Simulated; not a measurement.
**SrMg: a two-dimensional strain map**

The task, for SrMg: map the energy over biaxial and axial strain.

Computed with an electronic-structure code (DFT r2SCAN, scalar-relativistic, plane waves, PAW, unless a step's input says otherwise).

## Step 1: The system as given

It takes space group Pm-3m (No. 221, cubic). The conventional cell has a = 3.900 Å, b = 3.900 Å, c = 3.900 Å, α = 90.00°, β = 90.00°, γ = 90.00°. Sr (site symmetry m-3m) has 8 Mg at 3.38 Å in its first shell of neighbours. Around Mg (site symmetry m-3m) lie 8 Sr at 3.38 Å.

Coordinates:

```cif
data_structure
_symmetry_space_group_name_H-M 'P 1'
_symmetry_Int_Tables_number 1
_cell_length_a 3.9000
_cell_length_b 3.9000
_cell_length_c 3.9000
_cell_angle_alpha 90.000
_cell_angle_beta 90.000
_cell_angle_gamma 90.000
_cell_volume 59.32
loop_
_atom_site_label
_atom_site_type_symbol
_atom_site_fract_x
_atom_site_fract_y
_atom_site_fract_z
_atom_site_occupancy
Sr1 Sr 0.50000 0.50000 0.50000 1
Mg1 Mg 0.00000 0.00000 0.00000 1
```

No relaxation comes first: the listed cell is the starting point.

## Step 2: Zero of the scan

File input.yaml:

```yaml
crystal:
  lattice:
    - [3.9, 0.0, 0.0]
    - [0.0, 3.9, 0.0]
    - [0.0, 0.0, 3.9]
  atoms:
    - { symbol: Sr, position: [0.5, 0.5, 0.5] }
    - { symbol: Mg, position: [0.0, 0.0, 0.0] }
basis:
  ecutwfc: 500
kpoints:
  mp_grid: { grid: [12, 12, 12] }
hamiltonian:
  xc: r2scan
scf:
  occupations: { method: gaussian, width: 0.15 }
output:
  forces: true
  stress: true
  eigenvalues: true
  write_density: true
  write_potential: true
  elf: true
  volumetric_format: npy
```

On the command line:

```bash
dft run input.yaml --threads 1 --pin off --max-ram 2560MiB --backend cpu --events-out ev --progress --plain --runs-dir out
```

Standard output (excerpt; [...] marks lines left out):

```text
Warning: RAYON_NUM_THREADS=1 ignored (pool sized by the plan → 1); use --threads N
[...]
Pseudopotentials: kind: paw
Pseudopotential: Sr, paw, valence charge 10, recommended cutoff 500 eV (meta_gga), Sr.paw
Pseudopotential: Mg, paw, valence charge 10, recommended cutoff 500 eV (meta_gga), Mg.paw
Functional definition: r2SCAN
[...]
Crystal: 2 atoms, lattice volume = 59.319 Å³
Basis set: ecut = 500 eV, 1503 PW (Γ), exchange–correlation on 120×120×120 points (64 copies of the dense FFT grid, shifted against one another)
Bands: 14, of which v1, the nominal top of the filled ones, is band 10 counted from 1 (9 counted from 0)
Symmetry: 48 space group operations
[...]
SCF converged after 6 iterations
Free energy (F): -5481.371377 eV
[...]
E sigma→0 (E₀):  -5481.363188 eV
Entropy (-TS):   -0.016377 eV (-8.188 meV/atom)
Fermi energy:    7.168430 eV
[...]
--- Forces (eV/Å), atoms counted from 1 ---
  atom   1  Sr     0.00000000    -0.00000000     0.00000000
  atom   2  Mg    -0.00000000     0.00000000     0.00000000
[...]
--- Stress (GPa, compression-positive) ---
        6.645053       0.000000       0.000000
       -0.000000       6.645053       0.000000
        0.000000       0.000000       6.645053
  P = ⅓ Tr σ = 6.6451 GPa (66.451 kbar)
--- Band table (eV; the first three rows and the last of 84) ---
  k-point 0: bands = ["-71.4710", "-36.5712", "-36.5712", "-36.5712", "-29.6558", "-10.9929", "-10.9929", "-10.9929", "1.6607", "8.0293", "8.0293", "11.8716", "11.8716", "11.8716"]
[...]
```

Run time: 14 s. Hardware: 1 thread of Arm Neoverse V1, shared host; peak memory 0.46 GiB.

Density in a lattice plane of the grid's cell (edges 3.90 and 3.90 Å, at 0.000 of the third edge), which holds Mg.

Ten even steps from '0' (0.05 e/Å³) to '9' (31.50 e/Å³):
```
763100000000000000000136
321000000000000000000012
000000000000000000000000
000000000000000000000000
000000000000000000000000
000000000000000000000000
000000000000000000000000
000000000000000000000000
000000000000000000000000
000000000000000000000000
000000000000000000000000
000000000000000000000000
000000000000000000000000
000000000000000000000000
000000000000000000000000
000000000000000000000000
000000000000000000000000
321000000000000000000012
763100000000000000000136
974100000000000000000147
```
Columns run along the first of these edges and rows up along the second, over one cell in 24 and 20 even steps from the bottom left corner. Atoms in the plane (fractional): Mg at (0.00, 0.00).

ELF in the same plane.

Values, 12 rows by 12 columns:
```
0.37 0.42 0.19 0.09 0.59 0.74 0.75 0.74 0.59 0.09 0.19 0.42
0.29 0.19 0.08 0.29 0.63 0.67 0.67 0.67 0.63 0.29 0.08 0.19
0.05 0.09 0.29 0.56 0.58 0.52 0.49 0.52 0.58 0.56 0.29 0.09
0.56 0.59 0.63 0.58 0.44 0.31 0.25 0.31 0.44 0.58 0.63 0.59
0.76 0.74 0.67 0.52 0.31 0.15 0.11 0.15 0.31 0.52 0.67 0.74
0.78 0.75 0.67 0.49 0.25 0.11 0.07 0.11 0.25 0.49 0.67 0.75
0.76 0.74 0.67 0.52 0.31 0.15 0.11 0.15 0.31 0.52 0.67 0.74
0.56 0.59 0.63 0.58 0.44 0.31 0.25 0.31 0.44 0.58 0.63 0.59
0.05 0.09 0.29 0.56 0.58 0.52 0.49 0.52 0.58 0.56 0.29 0.09
0.29 0.19 0.08 0.29 0.63 0.67 0.67 0.67 0.63 0.29 0.08 0.19
0.37 0.42 0.19 0.09 0.59 0.74 0.75 0.74 0.59 0.09 0.19 0.42
0.18 0.37 0.29 0.05 0.56 0.76 0.78 0.76 0.56 0.05 0.29 0.37
```
Columns run along the first of these edges and rows up along the second, over one cell in 12 and 12 even steps from the bottom left corner. Atoms in the plane (fractional): Mg at (0.00, 0.00).

Both are smooth fields of the valence electrons: close to the nuclei they are not physical.

The highest ELF values outside the cores: 0.78 between the atoms, 1.8 Å from Mg.

Reference values: F = -5481.3714 eV; pressure 6.65 GPa; largest force 0.000 eV/Å; gap on the mesh none (metal).

## Step 3: Setting up a two-dimensional strain map

The cell is strained by p along both x and y and by q along z, with fractional coordinates fixed.

## Step 4: p = -0.050, q = -0.050

input.yaml, as its differences from that of step 2:

```diff
@@ -2,5 +2,5 @@
   lattice:
-    - [3.9, 0.0, 0.0]
-    - [0.0, 3.9, 0.0]
-    - [0.0, 0.0, 3.9]
+    - [3.705, 0.0, 0.0]
+    - [0.0, 3.705, 0.0]
+    - [0.0, 0.0, 3.705]
   atoms:
@@ -20,5 +20 @@
   eigenvalues: true
-  write_density: true
-  write_potential: true
-  elf: true
-  volumetric_format: npy
```

On the command line:

```bash
dft run input.yaml --threads 1 --pin off --max-ram 2560MiB --backend cpu --events-out ev --progress --plain --runs-dir out
```

Standard output (excerpt; [...] marks lines left out):

```text
Warning: RAYON_NUM_THREADS=1 ignored (pool sized by the plan → 1); use --threads N
[...]
[... 4 set-up lines as earlier in the session ...]
[...]
Crystal: 2 atoms, lattice volume = 50.859 Å³
[...]
  atom   2  Mg    -0.00000000    -0.00000000     0.00000000
[...]
--- Stress (GPa, compression-positive) ---
       14.843341       0.000000       0.000000
        0.000000      14.843341       0.000000
        0.000000       0.000000      14.843341
  P = ⅓ Tr σ = 14.8433 GPa (148.433 kbar)
--- Band table (eV; the first three rows and the last of 84) ---
  k-point 0: bands = ["-69.7529", "-34.8558", "-34.8558", "-34.8558", "-27.9008", "-9.2146", "-9.2146", "-9.2146", "2.8387", "9.3000", "9.3000", "14.1162", "14.1162", "14.1162"]
[...]
```

Run time: 9.5 s. Hardware: 1 thread of Arm Neoverse V1, shared host; peak memory 0.46 GiB.

## Step 5: At p = -0.050, q = 0.000

input.yaml, as its differences from that of step 4:

```diff
@@ -4,3 +4,3 @@
     - [0.0, 3.705, 0.0]
-    - [0.0, 0.0, 3.705]
+    - [0.0, 0.0, 3.9]
   atoms:
```

On the command line:

```bash
dft run input.yaml --threads 1 --pin off --max-ram 2560MiB --backend cpu --events-out ev --progress --plain --runs-dir out
```

Standard output (excerpt; [...] marks lines left out):

```text
[...]
SCF converged after 6 iterations
Free energy (F): -5481.044437 eV
[...]
E sigma→0 (E₀):  -5481.038378 eV
Entropy (-TS):   -0.012118 eV (-6.059 meV/atom)
Fermi energy:    8.147615 eV
[...]
--- Forces (eV/Å), atoms counted from 1 ---
  atom   1  Sr    -0.00000000     0.00000000     0.00000000
  atom   2  Mg    -0.00000000    -0.00000000     0.00000000
[...]
--- Stress (GPa, compression-positive) ---
       11.812595       0.000000       0.000000
        0.000000      11.812595       0.000000
        0.000000       0.000000      11.377578
  P = ⅓ Tr σ = 11.6676 GPa (116.676 kbar)
--- Band table (eV; the first three rows and the last of 196) ---
  k-point 0: bands = ["-70.3439", "-35.4494", "-35.4441", "-35.4441", "-28.5084", "-9.8653", "-9.8118", "-9.8118", "2.4171", "8.7402", "8.9674", "12.6741", "13.6771", "13.6771"]
[...]
```

It took 22 s on 1 thread of Arm Neoverse V1, shared host; peak memory 0.53 GiB.

## Step 6: p = -0.050, q = 0.050

input.yaml, as its differences from that of step 5:

```diff
@@ -4,3 +4,3 @@
     - [0.0, 3.705, 0.0]
-    - [0.0, 0.0, 3.9]
+    - [0.0, 0.0, 4.095]
   atoms:
```

On the command line:

```bash
dft run input.yaml --threads 1 --pin off --max-ram 2560MiB --backend cpu --events-out ev --progress --plain --runs-dir out
```

Standard output (excerpt; [...] marks lines left out):

```text
[...]
SCF converged after 7 iterations
Free energy (F): -5481.208936 eV
[...]
E sigma→0 (E₀):  -5481.202162 eV
Entropy (-TS):   -0.013547 eV (-6.773 meV/atom)
Fermi energy:    7.659087 eV
[...]
--- Forces (eV/Å), atoms counted from 1 ---
  atom   1  Sr    -0.00000000     0.00000000     0.00000000
  atom   2  Mg    -0.00000000     0.00000000     0.00000000
[...]
--- Stress (GPa, compression-positive) ---
        9.388598       0.000000       0.000000
        0.000000       9.388598       0.000000
        0.000000       0.000000       8.403110
  P = ⅓ Tr σ = 9.0601 GPa (90.601 kbar)
--- Band table (eV; the first three rows and the last of 196) ---
  k-point 0: bands = ["-70.8873", "-35.9937", "-35.9854", "-35.9854", "-29.0827", "-10.4622", "-10.3737", "-10.3737", "2.0411", "8.2109", "8.6477", "11.4146", "13.2651", "13.2651"]
[...]
```

It took 24 s on 1 thread of Arm Neoverse V1, shared host; peak memory 0.53 GiB.

## Step 7: p = 0.000, q = -0.050

input.yaml, as its differences from that of step 6:

```diff
@@ -2,5 +2,5 @@
   lattice:
-    - [3.705, 0.0, 0.0]
-    - [0.0, 3.705, 0.0]
-    - [0.0, 0.0, 4.095]
+    - [3.9, 0.0, 0.0]
+    - [0.0, 3.9, 0.0]
+    - [0.0, 0.0, 3.705]
   atoms:
```

On the command line:

```bash
dft run input.yaml --threads 1 --pin off --max-ram 2560MiB --backend cpu --events-out ev --progress --plain --runs-dir out
```

Standard output (excerpt; [...] marks lines left out):

```text
Warning: RAYON_NUM_THREADS=1 ignored (pool sized by the plan → 1); use --threads N
[...]
[... 4 set-up lines as earlier in the session ...]
[...]
Crystal: 2 atoms, lattice volume = 56.353 Å³
[...]
  atom   2  Mg    -0.00000000     0.00000000     0.00000000
[...]
--- Stress (GPa, compression-positive) ---
        8.716257      -0.000000      -0.000000
       -0.000000       8.716257      -0.000000
       -0.000000      -0.000000       9.485802
  P = ⅓ Tr σ = 8.9728 GPa (89.728 kbar)
--- Band table (eV; the first three rows and the last of 196) ---
  k-point 0: bands = ["-70.9184", "-36.0208", "-36.0208", "-36.0166", "-29.0930", "-10.4375", "-10.4375", "-10.3909", "2.0249", "8.3295", "8.5270", "12.2553", "12.2553", "13.1637"]
[...]
```

It took 22 s on 1 thread of Arm Neoverse V1, shared host; peak memory 0.53 GiB.

## Step 8: Point p = 0.000, q = 0.050

input.yaml, as its differences from that of step 7:

```diff
@@ -4,3 +4,3 @@
     - [0.0, 3.9, 0.0]
-    - [0.0, 0.0, 3.705]
+    - [0.0, 0.0, 4.095]
   atoms:
```

On the command line:

```bash
dft run input.yaml --threads 1 --pin off --max-ram 2560MiB --backend cpu --events-out ev --progress --plain --runs-dir out
```

Standard output (excerpt; [...] marks lines left out):

```text
[...]
SCF converged after 7 iterations
Free energy (F): -5481.474078 eV
[...]
E sigma→0 (E₀):  -5481.465526 eV
Entropy (-TS):   -0.017104 eV (-8.552 meV/atom)
Fermi energy:    6.728415 eV
[...]
--- Forces (eV/Å), atoms counted from 1 ---
  atom   1  Sr    -0.00000000     0.00000000     0.00000000
  atom   2  Mg     0.00000000     0.00000000     0.00000000
[...]
--- Stress (GPa, compression-positive) ---
        4.885698       0.000000       0.000000
        0.000000       4.885698       0.000000
        0.000000       0.000000       4.499622
  P = ⅓ Tr σ = 4.7570 GPa (47.570 kbar)
--- Band table (eV; the first three rows and the last of 196) ---
  k-point 0: bands = ["-71.9794", "-37.0802", "-37.0782", "-37.0782", "-30.1914", "-11.5471", "-11.5191", "-11.5191", "1.3348", "7.5503", "7.7409", "10.6512", "11.5348", "11.5348"]
[...]
```

Run time: 24 s. Hardware: 1 thread of Arm Neoverse V1, shared host; peak memory 0.56 GiB.

## Step 9: p = 0.050, q = -0.050

input.yaml, as its differences from that of step 8:

```diff
@@ -2,5 +2,5 @@
   lattice:
-    - [3.9, 0.0, 0.0]
-    - [0.0, 3.9, 0.0]
-    - [0.0, 0.0, 4.095]
+    - [4.095, 0.0, 0.0]
+    - [0.0, 4.095, 0.0]
+    - [0.0, 0.0, 3.705]
   atoms:
@@ -20 +20,5 @@
   eigenvalues: true
+  write_density: true
+  write_potential: true
+  elf: true
+  volumetric_format: npy
```

On the command line:

```bash
dft run input.yaml --threads 1 --pin off --max-ram 2560MiB --backend cpu --events-out ev --progress --plain --runs-dir out
```

Standard output (excerpt; [...] marks lines left out):

```text
Warning: RAYON_NUM_THREADS=1 ignored (pool sized by the plan → 1); use --threads N
[...]
[... 4 set-up lines as earlier in the session ...]
[...]
Crystal: 2 atoms, lattice volume = 62.129 Å³
[...]
  atom   2  Mg    -0.00000000    -0.00000000     0.00000000
[...]
--- Stress (GPa, compression-positive) ---
        4.271159       0.000000       0.000000
        0.000000       4.271159       0.000000
        0.000000       0.000000       6.024458
  P = ⅓ Tr σ = 4.8556 GPa (48.556 kbar)
--- Band table (eV; the first three rows and the last of 196) ---
  k-point 0: bands = ["-71.9560", "-37.0570", "-37.0570", "-37.0520", "-30.1859", "-11.5359", "-11.5359", "-11.4713", "1.3482", "7.4774", "7.7872", "10.6665", "10.6665", "11.7510"]
[...]
```

It took 31 s on 1 thread of Arm Neoverse V1, shared host; peak memory 0.55 GiB.

Density in a lattice plane of the grid's cell (edges 4.09 and 3.71 Å, at 0.000 of the third edge), which holds Mg.

Values in e/Å³, 10 rows by 12 columns:
```
11.35  4.52  0.41  0.11  0.09  0.08  0.08  0.08  0.09  0.11  0.41  4.52
 0.62  0.31  0.13  0.10  0.08  0.08  0.07  0.08  0.08  0.10  0.13  0.31
 0.11  0.11  0.10  0.08  0.07  0.06  0.06  0.06  0.07  0.08  0.10  0.11
 0.10  0.09  0.08  0.07  0.06  0.06  0.05  0.06  0.06  0.07  0.08  0.09
 0.09  0.09  0.08  0.07  0.06  0.05  0.05  0.05  0.06  0.07  0.08  0.09
 0.10  0.09  0.08  0.07  0.06  0.06  0.05  0.06  0.06  0.07  0.08  0.09
 0.11  0.11  0.10  0.08  0.07  0.06  0.06  0.06  0.07  0.08  0.10  0.11
 0.62  0.31  0.13  0.10  0.08  0.08  0.07  0.08  0.08  0.10  0.13  0.31
11.35  4.52  0.41  0.11  0.09  0.08  0.08  0.08  0.09  0.11  0.41  4.52
31.50 13.45  1.14  0.12  0.10  0.09  0.08  0.09  0.10  0.12  1.14 13.45
```
Columns run along the first of these edges and rows up along the second, over one cell in 12 and 10 even steps from the bottom left corner. Atoms in the plane (fractional): Mg at (0.00, 0.00).

ELF in the same plane.

Ten even steps from '0' (0.07) to '9' (0.77):
```
234420048999999984002443
554200158999999985100245
331000368888888886300013
000013577777777777531000
001246777655555677764210
455677765543334556777655
888887654322122345678888
999887653211111235678899
999987653210001235678999
999887653211111235678899
888887654322122345678888
455677765543334556777655
001246777655555677764210
000013577777777777531000
331000368888888886300013
554200158999999985100245
234420048999999984002443
124420048999999984002442
```
Columns run along the first of these edges and rows up along the second, over one cell in 24 and 18 even steps from the bottom left corner. Atoms in the plane (fractional): Mg at (0.00, 0.00).

Both are smooth fields of the valence electrons: close to the nuclei they are not physical.

The highest ELF values outside the cores: 0.77 between the atoms, 1.9 Å from Mg.

## Step 10: p = 0.050, q = 0.000

input.yaml, as its differences from that of step 9:

```diff
@@ -4,3 +4,3 @@
     - [0.0, 4.095, 0.0]
-    - [0.0, 0.0, 3.705]
+    - [0.0, 0.0, 3.9]
   atoms:
@@ -20,5 +20 @@
   eigenvalues: true
-  write_density: true
-  write_potential: true
-  elf: true
-  volumetric_format: npy
```

On the command line:

```bash
dft run input.yaml --threads 1 --pin off --max-ram 2560MiB --backend cpu --events-out ev --progress --plain --runs-dir out
```

Standard output (excerpt; [...] marks lines left out):

```text
Warning: RAYON_NUM_THREADS=1 ignored (pool sized by the plan → 1); use --threads N
[...]
[... 4 set-up lines as earlier in the session ...]
[...]
Crystal: 2 atoms, lattice volume = 65.399 Å³
[...]
  atom   2  Mg    -0.00000000     0.00000000     0.00000000
[...]
--- Stress (GPa, compression-positive) ---
        2.942463       0.000000       0.000000
        0.000000       2.942463       0.000000
        0.000000       0.000000       3.506767
  P = ⅓ Tr σ = 3.1306 GPa (31.306 kbar)
--- Band table (eV; the first three rows and the last of 196) ---
  k-point 0: bands = ["-72.4732", "-37.5725", "-37.5725", "-37.5711", "-30.7076", "-12.0525", "-12.0525", "-12.0302", "1.0297", "7.2027", "7.3592", "10.3302", "10.3302", "11.2244"]
[...]
```

It took 26 s on 1 thread of Arm Neoverse V1, shared host; peak memory 0.57 GiB.

## Step 11: p = 0.050, q = 0.050

input.yaml, as its differences from that of step 10:

```diff
@@ -4,3 +4,3 @@
     - [0.0, 4.095, 0.0]
-    - [0.0, 0.0, 3.9]
+    - [0.0, 0.0, 4.095]
   atoms:
```

On the command line:

```bash
dft run input.yaml --threads 1 --pin off --max-ram 2560MiB --backend cpu --events-out ev --progress --plain --runs-dir out
```

Standard output (excerpt; [...] marks lines left out):

```text
[...]
SCF converged after 7 iterations
Free energy (F): -5481.601717 eV
[...]
E sigma→0 (E₀):  -5481.591417 eV
Entropy (-TS):   -0.020600 eV (-10.300 meV/atom)
Fermi energy:    5.914758 eV
[...]
--- Forces (eV/Å), atoms counted from 1 ---
  atom   1  Sr    -0.00000000     0.00000000    -0.00000000
  atom   2  Mg    -0.00000000     0.00000000    -0.00000000
[...]
--- Stress (GPa, compression-positive) ---
        1.739510      -0.000000      -0.000000
        0.000000       1.739510       0.000000
        0.000000       0.000000       1.739510
  P = ⅓ Tr σ = 1.7395 GPa (17.395 kbar)
--- Band table (eV; the first three rows and the last of 84) ---
  k-point 0: bands = ["-72.9482", "-38.0464", "-38.0464", "-38.0464", "-31.2062", "-12.5446", "-12.5446", "-12.5446", "0.7450", "6.9403", "6.9403", "10.0343", "10.0343", "10.0343"]
[...]
```

It took 13 s on 1 thread of Arm Neoverse V1, shared host; peak memory 0.48 GiB.

## Step 12: Point p = -0.050, q = -0.025

input.yaml, as its differences from that of step 11:

```diff
@@ -2,5 +2,5 @@
   lattice:
-    - [4.095, 0.0, 0.0]
-    - [0.0, 4.095, 0.0]
-    - [0.0, 0.0, 4.095]
+    - [3.705, 0.0, 0.0]
+    - [0.0, 3.705, 0.0]
+    - [0.0, 0.0, 3.8025]
   atoms:
```

On the command line:

```bash
dft run input.yaml --threads 1 --pin off --max-ram 2560MiB --backend cpu --events-out ev --progress --plain --runs-dir out
```

Standard output (excerpt; [...] marks lines left out):

```text
[...]
SCF converged after 6 iterations
Free energy (F): -5480.942463 eV
[...]
E sigma→0 (E₀):  -5480.936483 eV
Entropy (-TS):   -0.011962 eV (-5.981 meV/atom)
Fermi energy:    8.408251 eV
[...]
--- Forces (eV/Å), atoms counted from 1 ---
  atom   1  Sr    -0.00000000     0.00000000     0.00000000
  atom   2  Mg    -0.00000000    -0.00000000     0.00000000
[...]
--- Stress (GPa, compression-positive) ---
       13.243447       0.000000       0.000000
        0.000000      13.243447       0.000000
        0.000000       0.000000      13.055961
  P = ⅓ Tr σ = 13.1810 GPa (131.810 kbar)
--- Band table (eV; the first three rows and the last of 196) ---
  k-point 0: bands = ["-70.0550", "-35.1593", "-35.1564", "-35.1564", "-28.2085", "-9.5472", "-9.5175", "-9.5175", "2.6217", "9.0159", "9.1319", "13.3702", "13.8893", "13.8893"]
[...]
```

Wall time 21 s (1 thread of Arm Neoverse V1, shared host); peak memory 0.53 GiB.

## Step 13: p = -0.050, q = 0.025

input.yaml, as its differences from that of step 12:

```diff
@@ -4,3 +4,3 @@
     - [0.0, 3.705, 0.0]
-    - [0.0, 0.0, 3.8025]
+    - [0.0, 0.0, 3.9975]
   atoms:
```

On the command line:

```bash
dft run input.yaml --threads 1 --pin off --max-ram 2560MiB --backend cpu --events-out ev --progress --plain --runs-dir out
```

Standard output (excerpt; [...] marks lines left out):

```text
[...]
SCF converged after 6 iterations
Free energy (F): -5481.132894 eV
[...]
E sigma→0 (E₀):  -5481.126503 eV
Entropy (-TS):   -0.012783 eV (-6.391 meV/atom)
Fermi energy:    7.898107 eV
[...]
--- Forces (eV/Å), atoms counted from 1 ---
  atom   1  Sr    -0.00000000     0.00000000     0.00000000
  atom   2  Mg     0.00000000     0.00000000     0.00000000
[...]
--- Stress (GPa, compression-positive) ---
       10.538828       0.000000       0.000000
        0.000000      10.538828       0.000000
        0.000000       0.000000       9.823965
  P = ⅓ Tr σ = 10.3005 GPa (103.005 kbar)
--- Band table (eV; the first three rows and the last of 196) ---
  k-point 0: bands = ["-70.6208", "-35.7269", "-35.7198", "-35.7198", "-28.7999", "-10.1700", "-10.0972", "-10.0972", "2.2238", "8.4720", "8.8060", "12.0236", "13.4787", "13.4787"]
[...]
```

It took 23 s on 1 thread of Arm Neoverse V1, shared host; peak memory 0.53 GiB.

## Step 14: p = -0.025, q = -0.050

input.yaml, as its differences from that of step 13:

```diff
@@ -2,5 +2,5 @@
   lattice:
-    - [3.705, 0.0, 0.0]
-    - [0.0, 3.705, 0.0]
-    - [0.0, 0.0, 3.9975]
+    - [3.8025, 0.0, 0.0]
+    - [0.0, 3.8025, 0.0]
+    - [0.0, 0.0, 3.705]
   atoms:
```

On the command line:

```bash
dft run input.yaml --threads 1 --pin off --max-ram 2560MiB --backend cpu --events-out ev --progress --plain --runs-dir out
```

Standard output (excerpt; [...] marks lines left out):

```text
[...]
SCF converged after 6 iterations
Free energy (F): -5481.048608 eV
[...]
E sigma→0 (E₀):  -5481.042436 eV
Entropy (-TS):   -0.012344 eV (-6.172 meV/atom)
Fermi energy:    8.142894 eV
[...]
--- Forces (eV/Å), atoms counted from 1 ---
  atom   1  Sr     0.00000000    -0.00000000     0.00000000
  atom   2  Mg    -0.00000000     0.00000000     0.00000000
[...]
--- Stress (GPa, compression-positive) ---
       11.548243       0.000000       0.000000
        0.000000      11.548243       0.000000
        0.000000       0.000000      11.842011
  P = ⅓ Tr σ = 11.6462 GPa (116.462 kbar)
--- Band table (eV; the first three rows and the last of 196) ---
  k-point 0: bands = ["-70.3525", "-35.4553", "-35.4553", "-35.4526", "-28.5102", "-9.8434", "-9.8434", "-9.8157", "2.4127", "8.7990", "8.9078", "13.1485", "13.1485", "13.6723"]
[...]
```

It took 21 s on 1 thread of Arm Neoverse V1, shared host; peak memory 0.53 GiB.

(Continued in part 2 of 2.)
